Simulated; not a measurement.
Crystal: TeAs.

```
Te As
1.0
     0.00000    2.96767    2.96767
     2.96767    0.00000    2.96767
     2.96767    2.96767    0.00000
Te As
1 1
Direct
  0.50000 0.50000 0.50000
  0.00000 0.00000 0.00000
```

The cell comes from a database or a generator and needn't be the stable form of this composition.

- Program: an electronic-structure code
- Task: relaxation of cell and atoms
- Functional: HSE06
- Potentials or basis: built-in PAW
- Cutoff: 420 eV (not typed: the program's choice for these potentials)
- k mesh: 4 × 4 × 4
- Occupations: fermi-dirac, width 0.05 eV
- Spin: no spin polarisation

At the start: volume 26.14 Å³/atom.

**Question.** Where does the relaxation end?

**Answer.** It ends after 4 steps and the volume is 25.13 Å³/atom (-3.8 %); space group Fm-3m (No. 225, to 0.05 Å).

Step by step:
```csv
step,energy change (eV),largest force (eV/Å),volume (Å³)
1,0.0000,0.0000,52.27
2,-0.0059,0.0000,48.58
3,-0.0175,0.0000,50.26
4,-0.0170,0.0000,50.26
```

Final structure:
```yaml
crystal:
  lattice:
    - [0.00000, 2.92910, 2.92910]
    - [2.92910, 0.00000, 2.92910]
    - [2.92910, 2.92910, 0.00000]
  atoms:
    - { symbol: Te, position: [0.50000, 0.50000, 0.50000] }
    - { symbol: As, position: [0.00000, 0.00000, 0.00000] }
```

Caveat: the k mesh is coarse (spacing up to 0.46 Å⁻¹), so the values aren't converged, least of all with exact exchange; the plane-wave basis is chosen anew once the cell has moved, so the energies of steps on either side of that aren't comparable; the PAW data sets come from PBE, with cores solved anew for the run's functional, which leaves a small shift of forces and pressure.

Run time: the HSE06 cell relaxation behind this (2 atoms in its input) took 40 s (wall time) on one NVIDIA H100 GPU, with 2 threads of AMD EPYC 7R13 (Zen 3). The host was shared with other jobs. The program was a development build.
